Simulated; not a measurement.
# YSi2Ru2: a trial structure relaxed, part 2 of 2

Aim: relax YSi2Ru2 from this start, structure reported for this formula (I4/mmm, No. 139), and see where it ends.

DFT PBE, scalar-relativistic, plane waves, PAW. The steps go on from the part before.

## (4) Relaxing cell and atoms

The COD entry's cell or inner coordinates are ideal or old and differ from later refinements, so a difference from it is no clean test against experiment.

Input file input.yaml:

```yaml
crystal:
  lattice:
    - [-2.0877344108, 2.0877344108, 4.7987456164]
    - [2.0877344108, -2.0877344108, 4.7987456164]
    - [2.0877344108, 2.0877344108, -4.7987456164]
  atoms:
    - { symbol: "Y", position: [0.0, 0.0, 0.0] }
    - { symbol: Si, position: [0.3685243624, 0.3685243624, 0.0] }
    - { symbol: Si, position: [0.6314756376, 0.6314756376, 0.0] }
    - { symbol: Ru, position: [0.75, 0.25, 0.5] }
    - { symbol: Ru, position: [0.25, 0.75, 0.5] }
basis:
  ecutwfc: 420
kpoints:
  mp_grid: { grid: [12, 12, 12] }
hamiltonian:
  xc: pbe
scf:
  occupations: { method: gaussian, width: 0.1 }
output:
  forces: true
  stress: true
  eigenvalues: true
relax:
  adjacent_minimum: "off"
  f_tol: 0.01
  max_steps: 80
  cell: { stress_tol: 0.05 }
```

Command:

```console
$ dft run input.yaml --threads 1 --pin off --max-ram 2560MiB --backend cpu --events-out ev --progress --plain --runs-dir out
```

The program printed:

```text
Warning: RAYON_NUM_THREADS=1 ignored (pool sized by the plan → 1); use --threads N
Engine: dft, x86_64-unknown-linux-gnu
Pseudopotentials: kind: paw
Pseudopotential: Y, paw, valence charge 11, recommended cutoff 420 eV (normal), Y.paw
Pseudopotential: Si, paw, valence charge 4, recommended cutoff 420 eV (normal), Si.paw
Pseudopotential: Ru, paw, valence charge 16, recommended cutoff 420 eV (normal), Ru.paw
Functional definition: PBE
  parameter kappa = 0.804
  parameter beta = 0.06672455060314922
  exchange = pbe_x(kappa = kappa, mu = beta*pi^2/3)
  correlation = pbe_c(beta = beta)
Crystal: 5 atoms, lattice volume = 83.664 Å³
Basis set: ecut = 420 eV, 1637 PW (Γ), exchange–correlation on 80×80×80 points (8 copies of the dense FFT grid, shifted against one another)
Bands: 31, of which v1, the nominal top of the filled ones, is band 26 counted from 1 (25 counted from 0)
Symmetry: 16 space group operations
Space group: I4/mmm (ITA 139), of the structure as read, at distance tolerance 4.4e-5 Å
k-points: 163 of 1728
Non-local potential: Y, projectors of the file, l = 0: 3, l = 1: 2, l = 2: 2, l = 3: 1
Non-local potential: Si, projectors of the file, l = 0: 2, l = 1: 2, l = 2: 2
Non-local potential: Ru, projectors of the file, l = 0: 3, l = 1: 2, l = 2: 2, l = 3: 1
PAW form: soft (Blöchl's): semilocal exchange-correlation on the pseudo side does not see the compensation charge
PAW one-centre angular grid: Y, 590 points (default); XC on 64 Gauss nodes
PAW one-centre angular grid: Si, 110 points (default); XC on 64 Gauss nodes
PAW one-centre angular grid: Ru, 590 points (default); XC on 64 Gauss nodes
Initial density: superposition of atomic densities (neutral atoms: chi_scale 0, normalization atom), corrected by the library's trained network
Initial wavefunctions: pseudopotential atomic-orbital guess
Functional: x = pbe(κ = 0.804, μ = 0.2195149727645171), c = pbe(β = 0.06672455060314922)
SCF iter   1: F=—  HF=-16882.173296 eV  |F-HF|=—  |Δ(HF+E_count)|=         —  Δρ=3.49e-3  dr2=6.19e-3  ethr=1.77e-3  ⟨swp⟩=5.6  Hψ=19970  notcnv=0
preconditioner: auto → Kerker (q_TF=auto, 2.512 Å⁻¹)  [metal: Δε(μ)=0.003 eV  Ē_g=9.159 eV  σ=0.100 eV  W_gap=0.02  n_scr=30 (ndim 8)  ℏωp=23.3 eV  f_vac=0.000  D(μ)=2.34/eV (n_scr^D=14)]
SCF iter   2: F=—  HF=-16882.173040 eV  |F-HF|=—  |Δ(HF+E_count)|=   2.56e-4  Δρ=1.75e-3  dr2=2.10e-3  ethr=1.21e-5  ⟨swp⟩=2.6  Hψ=10055  notcnv=0
SCF iter   3: F=—  HF=-16882.172522 eV  |F-HF|=—  |Δ(HF+E_count)|=   5.18e-4  Δρ=3.26e-4  dr2=1.23e-4  ethr=4.12e-6  ⟨swp⟩=2.1  Hψ=7346  notcnv=0
SCF iter   4: F=—  HF=-16882.172501 eV  |F-HF|=—  |Δ(HF+E_count)|=   2.08e-5  Δρ=9.71e-5  dr2=1.31e-5  ethr=2.40e-7  ⟨swp⟩=2.4  Hψ=7942  notcnv=0
SCF iter   5: F=—  HF=-16882.172507 eV  |F-HF|=—  |Δ(HF+E_count)|=   5.70e-6  Δρ=2.91e-5  dr2=9.86e-7  ethr=2.57e-8  ⟨swp⟩=2.1  Hψ=6878  notcnv=0
SCF iter   6: F=-16882.172507 eV  HF=-16882.172507 eV  |F-HF|=1.24e-9  |Δ(HF+E_count)|=   4.64e-8  Δρ=6.91e-6  dr2=3.68e-8  ethr=1.96e-10  ⟨swp⟩=5.7  Hψ=23028  notcnv=0
SCF 1 converged in 6 iterations: F = -16882.172507 eV  dr2 = 3.68e-8
relax step   1: F+E_penalty+E_count = -16882.17250702 eV  Δ(F+E_penalty+E_count) = +0.000e0 eV  max|allowed force component| = 2.921e-2 eV/Å  Δτ_max = 0.0000 Å  P = +0.095 GPa  Ω = 83.664 Å³  (6 SCF iters, dr2 threshold 1.00e-7 eV, accepted)
Crystal: 5 atoms, lattice volume = 83.766 Å³
Initial density: handed on by an earlier stage of this run
Initial wavefunctions: those handed on with the density
iter 1 solved again at ethr=7.57e-7 eV; its pass at ethr=3.10e-3 eV (dr2=3.86e-4 eV) is discarded
SCF iter   1: F=—  HF=-16882.172648 eV  |F-HF|=—  |Δ(HF+E_count)|=         —  Δρ=4.66e-4  dr2=3.93e-4  ethr=7.57e-7  ⟨swp⟩=2.6  Hψ=23771  notcnv=0
preconditioner: auto → Kerker (q_TF=auto, 2.512 Å⁻¹)  [metal: Δε(μ)=0.004 eV  Ē_g=9.151 eV  σ=0.100 eV  W_gap=0.02  n_scr=30 (ndim 8)  ℏωp=23.3 eV  f_vac=0.000  D(μ)=2.36/eV (n_scr^D=14)]
SCF iter   2: F=—  HF=-16882.172609 eV  |F-HF|=—  |Δ(HF+E_count)|=   3.93e-5  Δρ=1.83e-4  dr2=7.33e-5  ethr=7.57e-7  ⟨swp⟩=1.0  Hψ=5062  notcnv=0
SCF iter   3: F=—  HF=-16882.172603 eV  |F-HF|=—  |Δ(HF+E_count)|=   6.09e-6  Δρ=5.83e-5  dr2=8.84e-6  ethr=1.44e-7  ⟨swp⟩=1.0  Hψ=5105  notcnv=0
SCF iter   4: F=—  HF=-16882.172600 eV  |F-HF|=—  |Δ(HF+E_count)|=   2.72e-6  Δρ=1.91e-5  dr2=3.37e-7  ethr=1.73e-8  ⟨swp⟩=2.1  Hψ=6409  notcnv=0
iter 5 did not close the SCF: its close was put off for the readings that it lacked (scf_convergence_deferred on its scf_iter line)
SCF iter   5: F=-16882.172600 eV  HF=-16882.172600 eV  |F-HF|=1.02e-9  |Δ(HF+E_count)|=   1.08e-7  Δρ=3.77e-6  dr2=8.44e-9  ethr=6.62e-10  ⟨swp⟩=2.0  Hψ=9193  notcnv=0
SCF iter   6: F=-16882.172600 eV  HF=-16882.172600 eV  |F-HF|=8.88e-10  |Δ(HF+E_count)|=  2.29e-10  Δρ=1.20e-6  dr2=1.19e-9  ethr=1.65e-11  ⟨swp⟩=2.0  Hψ=15928  notcnv=0
SCF 2 converged in 6 iterations: F = -16882.172600 eV  dr2 = 1.19e-9
relax step   2: F+E_penalty+E_count = -16882.17260012 eV  Δ(F+E_penalty+E_count) = -9.310e-5 eV  max|allowed force component| = 9.131e-3 eV/Å  Δτ_max = 0.0025 Å  P = -0.068 GPa  Ω = 83.766 Å³  energy of the carried Pulay correction = -2.509e-5 eV  (6 SCF iters, dr2 threshold 5.33e-8 eV, accepted)
Crystal: 5 atoms, lattice volume = 83.749 Å³
iter 1 solved again at ethr=7.40e-9 eV; its pass at ethr=3.10e-3 eV (dr2=3.77e-6 eV) is discarded
SCF iter   1: F=—  HF=-16882.172612 eV  |F-HF|=—  |Δ(HF+E_count)|=         —  Δρ=6.05e-5  dr2=4.13e-6  ethr=7.40e-9  ⟨swp⟩=2.3  Hψ=23915  notcnv=0
preconditioner: auto → Kerker (q_TF=auto, 2.512 Å⁻¹)  [metal: Δε(μ)=0.008 eV  Ē_g=9.151 eV  σ=0.100 eV  W_gap=0.05  n_scr=30 (ndim 8)  ℏωp=23.3 eV  f_vac=0.000  D(μ)=2.38/eV (n_scr^D=14)]
SCF iter   2: F=—  HF=-16882.172619 eV  |F-HF|=—  |Δ(HF+E_count)|=   6.84e-6  Δρ=2.68e-5  dr2=7.82e-7  ethr=7.40e-9  ⟨swp⟩=1.8  Hψ=6289  notcnv=0
SCF iter   3: F=—  HF=-16882.172619 eV  |F-HF|=—  |Δ(HF+E_count)|=   1.59e-7  Δρ=5.99e-6  dr2=4.09e-8  ethr=1.53e-9  ⟨swp⟩=2.0  Hψ=6195  notcnv=0
iter 4 did not close the SCF: its close was put off for the readings that it lacked (scf_convergence_deferred on its scf_iter line)
SCF iter   4: F=-16882.172619 eV  HF=-16882.172619 eV  |F-HF|=4.29e-10  |Δ(HF+E_count)|=   1.03e-8  Δρ=1.24e-6  dr2=1.29e-9  ethr=8.02e-11  ⟨swp⟩=2.2  Hψ=7223  notcnv=0
iter 5 did not close the SCF: its close was put off for the readings that it lacked (scf_convergence_deferred on its scf_iter line)
SCF iter   5: F=-16882.172619 eV  HF=-16882.172619 eV  |F-HF|=3.27e-11  |Δ(HF+E_count)|=  2.40e-10  Δρ=3.22e-7  dr2=8.94e-11  ethr=2.53e-12  ⟨swp⟩=2.0  Hψ=8668  notcnv=0
SCF iter   6: F=-16882.172619 eV  HF=-16882.172619 eV  |F-HF|=0.00e0  |Δ(HF+E_count)|=  3.64e-12  Δρ=4.96e-8  dr2=1.90e-12  ethr=1.00e-12  ⟨swp⟩=1.2  Hψ=10829  notcnv=0
SCF 3 converged in 6 iterations: F = -16882.172619 eV  dr2 = 1.90e-12
relax step   3: F+E_penalty+E_count = -16882.17261913 eV  Δ(F+E_penalty+E_count) = -1.901e-5 eV  max|allowed force component| = 5.326e-3 eV/Å  Δτ_max = 0.0000 Å  P = -0.023 GPa  Ω = 83.749 Å³  energy of the carried Pulay correction = -2.081e-5 eV  (6 SCF iters, dr2 threshold 2.55e-8 eV, accepted)
Initial wavefunctions: pseudopotential atomic-orbital guess (no wavefunctions were taken with the density)
iter 1 solved again at ethr=1.21e-7 eV; its pass at ethr=3.10e-3 eV (dr2=6.18e-5 eV) is discarded
SCF iter   1: F=—  HF=-16882.172636 eV  |F-HF|=—  |Δ(HF+E_count)|=         —  Δρ=4.34e-6  dr2=1.41e-9  ethr=1.21e-7  ⟨swp⟩=3.0  Hψ=34868  notcnv=0
eigensolver tolerance schedule: the retry pair's looser diagonalisation over-reported the residual by 43671.21 of it (diagonalisation noise at an unbounded share of the residual, at the tolerance the schedule requests for it); recorded, not acted on — ethr = c·dr2/N_el stays at c = 1.0e-1
SCF iter   2: F=—  HF=-16882.172644 eV  |F-HF|=—  |Δ(HF+E_count)|=   8.06e-6  Δρ=2.18e-6  dr2=3.33e-10  ethr=2.77e-12  ⟨swp⟩=3.0  Hψ=11476  notcnv=0
iter 3 did not close the SCF: its close was put off for the readings that it lacked (scf_convergence_deferred on its scf_iter line)
SCF iter   3: F=-16882.172644 eV  HF=-16882.172644 eV  |F-HF|=1.86e-10  |Δ(HF+E_count)|=   8.93e-9  Δρ=3.36e-7  dr2=1.33e-11  ethr=1.00e-12  ⟨swp⟩=2.0  Hψ=9215  notcnv=0
iter 4 did not close the SCF: its close was put off for the readings that it lacked (scf_convergence_deferred on its scf_iter line)
SCF iter   4: F=-16882.172644 eV  HF=-16882.172644 eV  |F-HF|=0.00e0  |Δ(HF+E_count)|=  1.93e-10  Δρ=4.11e-8  dr2=4.83e-13  ethr=1.00e-12  ⟨swp⟩=1.0  Hψ=5053  notcnv=0
iter 5 did not close the SCF: its close was put off for the readings that it lacked (scf_convergence_deferred on its scf_iter line)
SCF iter   5: F=-16882.172644 eV  HF=-16882.172644 eV  |F-HF|=3.64e-12  |Δ(HF+E_count)|=  3.64e-12  Δρ=8.85e-9  dr2=7.98e-14  ethr=1.00e-12  ⟨swp⟩=1.0  Hψ=5053  notcnv=0
iter 6 did not close the SCF: its close was put off for the readings that it lacked (scf_convergence_deferred on its scf_iter line)
SCF iter   6: F=-16882.172644 eV  HF=-16882.172644 eV  |F-HF|=0.00e0  |Δ(HF+E_count)|=  3.64e-12  Δρ=2.50e-9  dr2=1.05e-14  ethr=1.00e-12  ⟨swp⟩=1.0  Hψ=5053  notcnv=0
SCF iter   7: F=-16882.172644 eV  HF=-16882.172644 eV  |F-HF|=3.64e-12  |Δ(HF+E_count)|=  7.28e-12  Δρ=1.07e-9  dr2=1.96e-15  ethr=1.00e-12  ⟨swp⟩=1.5  Hψ=10850  notcnv=0
SCF 4 converged in 7 iterations: F = -16882.172644 eV  dr2 = 1.96e-15
relax step   4: F+E_penalty+E_count = -16882.17264403 eV  Δ(F+E_penalty+E_count) = -2.490e-5 eV  max|allowed force component| = 5.336e-3 eV/Å  Δτ_max = 0.0000 Å  P = -0.024 GPa  Ω = 83.749 Å³  stress off target by 2.74e-2 GPa  SCF on the basis re-selected at this cell (its energy is not comparable with the rows above)  (7 SCF iters)
basis re-selected at this cell: Δ(F+E_penalty+E_count) = -2.490e-5 eV, ΔP = -0.000 GPa vs the last step (what re-selecting the basis moved, of the pressure what is left beyond the Pulay correction that the steps carried, after the strain that the cell walked since its last selection, with what the two solves' SCF thresholds leave and, on support functions, any second-order correction that the steps lacked; it is no measure of the basis error at this ecutwfc). This SCF's stress stands 2.74e-2 GPa from its target on what of the cell is left free (relax.cell.stress_tol is 5.00e-2 GPa) and its largest allowed force component is 5.34e-3 eV/Å (relax.f_tol is 1.00e-2 eV/Å): within both
SCF converged after 7 iterations
Free energy (F): -16882.172644 eV
Harris-Foulkes:  -16882.172644 eV  (|F-HF|=3.64e-12)
Internal energy: -16882.160761 eV  (E = F + TS)
E sigma→0 (E₀):  -16882.166703 eV
Entropy (-TS):   -0.011883 eV (-2.377 meV/atom)
Fermi energy:    14.459552 eV
--- Per-component energies (eV) ---
  E_band       = -363.594011
  E_kinetic    = 1424.872885
  E_local      = -4631.494326  (includes V_loc(G=0)·N_el)
  E_nonlocal   = 788.220051
  E_hartree    = 1667.682052
  E_xc         = -669.538775
  E_vxc        = -777.307633  (∫ρ·V_xc dr)
  E_paw        = -10773.499586  (= ΣΔE_a)
  E_vpaw       = -503.248773  (= ΣTr[D̂ρ^β])
  E_aug_tail   = -0.000317  (compensation charges beyond the density's cutoff)
  E_ewald      = -4688.402746
  E_smearing   = -0.011883  (= −TS)
  E_closure    = -0.000000  (closes the sum)
  Σ components = -16882.172644   (vs F -16882.172644, Δ=0.00e0)
--- Forces (eV/Å), atoms counted from 1 ---
  atom   1  Y      0.00000000     0.00000000     0.00000000
  atom   2  Si    -0.00000000    -0.00000000    -0.00533610
  atom   3  Si    -0.00000000    -0.00000000     0.00533610
  atom   4  Ru    -0.00000000     0.00000000     0.00000000
  atom   5  Ru     0.00000000    -0.00000000     0.00000000
  max |Σ_I F_I| component: 5.03e-17 eV/Å
--- Stress (GPa, compression-positive) ---
       -0.027417      -0.000000       0.000000
       -0.000000      -0.027417       0.000000
        0.000000      -0.000000      -0.015894
  P = ⅓ Tr σ = -0.0236 GPa (-0.236 kbar)
--- Band table (eV; the first three rows and the last of 163) ---
  k-point 0: bands = ["-57.5602", "-57.5234", "-27.9063", "-27.7484", "-27.7484", "-27.5409", "-27.5409", "-27.5328", "-27.4829", "-7.9266", "-7.9266", "-7.8431", "4.2263", "7.2162", "8.9749", "10.6069", "10.6069", "10.7809", "12.5176", "12.8467", "12.8467", "13.7094", "14.0149", "14.1375", "14.1375", "14.2749", "14.5531", "15.9097", "17.4998", "17.7322", "17.7322"]
  k-point 1: bands = ["-57.5589", "-57.5247", "-27.9066", "-27.7505", "-27.7333", "-27.5564", "-27.5395", "-27.5310", "-27.4845", "-7.9324", "-7.9307", "-7.8425", "4.3424", "7.2663", "9.0868", "10.3751", "10.6801", "10.9450", "12.1321", "12.6067", "13.2730", "13.5426", "14.0096", "14.0546", "14.0901", "14.1382", "14.5130", "16.0269", "16.6138", "17.9531", "17.9984"]
  k-point 2: bands = ["-57.5555", "-57.5280", "-27.9078", "-27.7561", "-27.6918", "-27.5980", "-27.5356", "-27.5261", "-27.4889", "-7.9472", "-7.9418", "-7.8410", "4.6617", "7.4016", "9.3157", "10.0848", "10.8841", "11.2031", "11.7483", "11.8623", "13.4087", "13.6869", "13.7996", "13.8109", "13.8754", "14.0039", "14.4497", "15.9784", "16.2281", "18.0966", "18.4736"]
  k-point 162: bands = ["-57.5601", "-57.5235", "-27.9305", "-27.7485", "-27.7485", "-27.5408", "-27.5408", "-27.5074", "-27.4825", "-7.9238", "-7.9238", "-7.8626", "5.3629", "5.7312", "9.1166", "10.6211", "10.6211", "10.8612", "11.8856", "12.1588", "12.2823", "12.2823", "14.3959", "14.8929", "14.8929", "15.7935", "15.9093", "16.9752", "16.9904", "18.0994", "18.4435"]
--- Relaxed structure (3 steps of the walk, 3 accepted, 1 SCFs on fresh bases) ---
  F+E_penalty+E_count = -16882.17264403 eV   max|allowed force component| = 5.336e-3 eV/Å   (the final SCF, on the basis selected at the relaxed cell)
  cell:  # Å, volume = 83.7488 Å³
    - [-2.089338170249631, 2.089338170249631, 4.796240564237305]
    - [2.089338170249631, -2.089338170249631, 4.796240564237305]
    - [2.089338170249631, 2.089338170249631, -4.796240564237305]
  atoms:
    - { symbol: Y, position: [9.1079843717806e-21, 9.10798437178061e-21, -5.9097501302873725e-36] }
    - { symbol: Si, position: [0.3682626633945089, 0.3682626633945089, 1.574750099434322e-36] }
    - { symbol: Si, position: [0.6317373366054911, 0.6317373366054911, -1.4200799406299032e-36] }
    - { symbol: Ru, position: [0.7500000000000001, 0.24999999999999992, 0.5000000000000001] }
    - { symbol: Ru, position: [0.24999999999999992, 0.7500000000000001, 0.5000000000000001] }
```

Wall time 44 s (1 thread of Intel Xeon 6975P-C (Granite Rapids), shared host); peak memory 0.69 GiB.

Relaxation path:

```
step  E - E(step 1) (eV/cell)  largest force component (eV/Å)  pressure (GPa)  volume (Å³)
   1                   0.0000                          0.0292            0.09        83.66
   2                  -0.0001                          0.0091           -0.07        83.77
   3                  -0.0001                          0.0053           -0.02        83.75
   4                  -0.0001                          0.0053           -0.02        83.75
```

Step 1 is the start. Step 4 repeats the geometry before it on a plane-wave basis chosen anew for that cell, so its energy need not be comparable with the rows above.

Lengths and angles in the start's conventional setting:

|  | before | after | change |
| --- | --- | --- | --- |
| a (Å) | 4.175 | 4.179 | +0.1 % |
| b (Å) | 4.175 | 4.179 | +0.1 % |
| c (Å) | 9.597 | 9.592 | -0.1 % |
| volume (Å³/atom) | 16.73 | 16.75 | +0.1 % |
| shortest distance (Å) | 2.378 | 2.377 | 0.0 % |
| space group (0.01 Å) | I4/mmm | I4/mmm | same |

The run keeps the 16 symmetry operations of the start, so it could not have lowered the symmetry.

## (5) Changing settings: mixing.algorithm msr1, mixing.beta 0.2, accuracy medium, ecutwfc left out

Input file input.yaml:

```yaml
crystal:
  lattice:
    - [-2.0893381702, 2.0893381702, 4.7962405642]
    - [2.0893381702, -2.0893381702, 4.7962405642]
    - [2.0893381702, 2.0893381702, -4.7962405642]
  atoms:
    - { symbol: "Y", position: [0.0, 0.0, 0.0] }
    - { symbol: Si, position: [0.3682626634, 0.3682626634, 0.0] }
    - { symbol: Si, position: [0.6317373366, 0.6317373366, 0.0] }
    - { symbol: Ru, position: [0.75, 0.25, 0.5] }
    - { symbol: Ru, position: [0.25, 0.75, 0.5] }
kpoints:
  mp_grid: { grid: [12, 12, 12] }
hamiltonian:
  xc: pbe
scf:
  occupations: { method: gaussian, width: 0.1 }
  mixing: { algorithm: msr1, beta: 0.2 }
output:
  forces: true
  eigenvalues: true
  stress: true
accuracy: medium
```

Command:

```console
$ dft run input.yaml --threads 1 --pin off --max-ram 2560MiB --backend cpu --events-out ev --progress --plain --runs-dir out
```

The program printed (excerpt; [...] marks lines left out):

```text
Warning: RAYON_NUM_THREADS=1 ignored (pool sized by the plan → 1); use --threads N
[...]
[... 5 set-up lines as earlier in the session ...]
[...]
Crystal: 5 atoms, lattice volume = 83.749 Å³
Basis set: ecut = 420 eV, 1637 PW (Γ), exchange–correlation on 80×80×80 points (8 copies of the dense FFT grid, shifted against one another)
Bands: 31, of which v1, the nominal top of the filled ones, is band 26 counted from 1 (25 counted from 0)
[... 2 set-up lines as earlier in the session ...]
k-points: 163 of 1728
[...]
SCF iter   1: F=—  HF=-16882.173370 eV  |F-HF|=—  |Δ(HF+E_count)|=         —  Δρ=3.43e-3  dr2=6.05e-3  ethr=1.77e-3  ⟨swp⟩=5.6  Hψ=19973  notcnv=0
[...]
SCF iter   7: F=-16882.172644 eV  HF=-16882.172644 eV  |F-HF|=2.13e-8  |Δ(HF+E_count)|=   6.48e-9  Δρ=7.33e-6  dr2=4.99e-8  ethr=1.96e-10  ⟨swp⟩=5.7  Hψ=22927  notcnv=0
[...]
SCF converged after 7 iterations
Free energy (F): -16882.172644 eV
[...]
E sigma→0 (E₀):  -16882.166703 eV
Entropy (-TS):   -0.011882 eV (-2.376 meV/atom)
Fermi energy:    14.459528 eV
[...]
--- Forces (eV/Å), atoms counted from 1 ---
  atom   1  Y      0.00000000     0.00000000    -0.00000000
  atom   2  Si    -0.00000000    -0.00000000    -0.00537544
  atom   3  Si    -0.00000000    -0.00000000     0.00537544
  atom   4  Ru     0.00000000     0.00000000     0.00000000
  atom   5  Ru    -0.00000000     0.00000000     0.00000000
[...]
--- Stress (GPa, compression-positive) ---
       -0.027391      -0.000000       0.000000
       -0.000000      -0.027391       0.000000
        0.000000       0.000000      -0.015923
  P = ⅓ Tr σ = -0.0236 GPa (-0.236 kbar)
--- Band table (eV; the first three rows and the last of 163) ---
[...]
```

Wall time 11 s (1 thread of Intel Xeon 6975P-C (Granite Rapids), shared host); peak memory 0.66 GiB.

```
    run     ending  energy change  pressure (GPa)  gap (eV)  force (eV/Å)  cycles  time
 step 4  converged              0             0.0      0.00          0.01       -  44 s
variant  converged   0.0 meV/atom             0.0      0.00          0.01       7  11 s
```

Same state: the changed mixing leaves the energy within 0.5 meV/atom.

## (6) Results

The summary covers parts 1 to 2. Changes of volume or cell count from the first structure of part 1.

Formation energies count from the elements, computed with the same settings in runs not shown here.

```
                          quantity                                                                      value
               cell (conventional)  a = 4.179 Å, b = 4.179 Å, c = 9.592 Å, α = 90.00°, β = 90.00°, γ = 90.00°
                       space group                                                           I4/mmm (No. 139)
                            volume                                                              16.75 Å³/atom
                   gap on the mesh                                                               none (metal)
formation energy from the elements                                                             -0.900 eV/atom
```

What this shows: The space group stayed I4/mmm, and from the first guess the volume went from 16.47 to 16.75 Å³/atom. With -0.90 eV/atom it lies under the elements, which doesn't yet make it stable against other compounds of them.
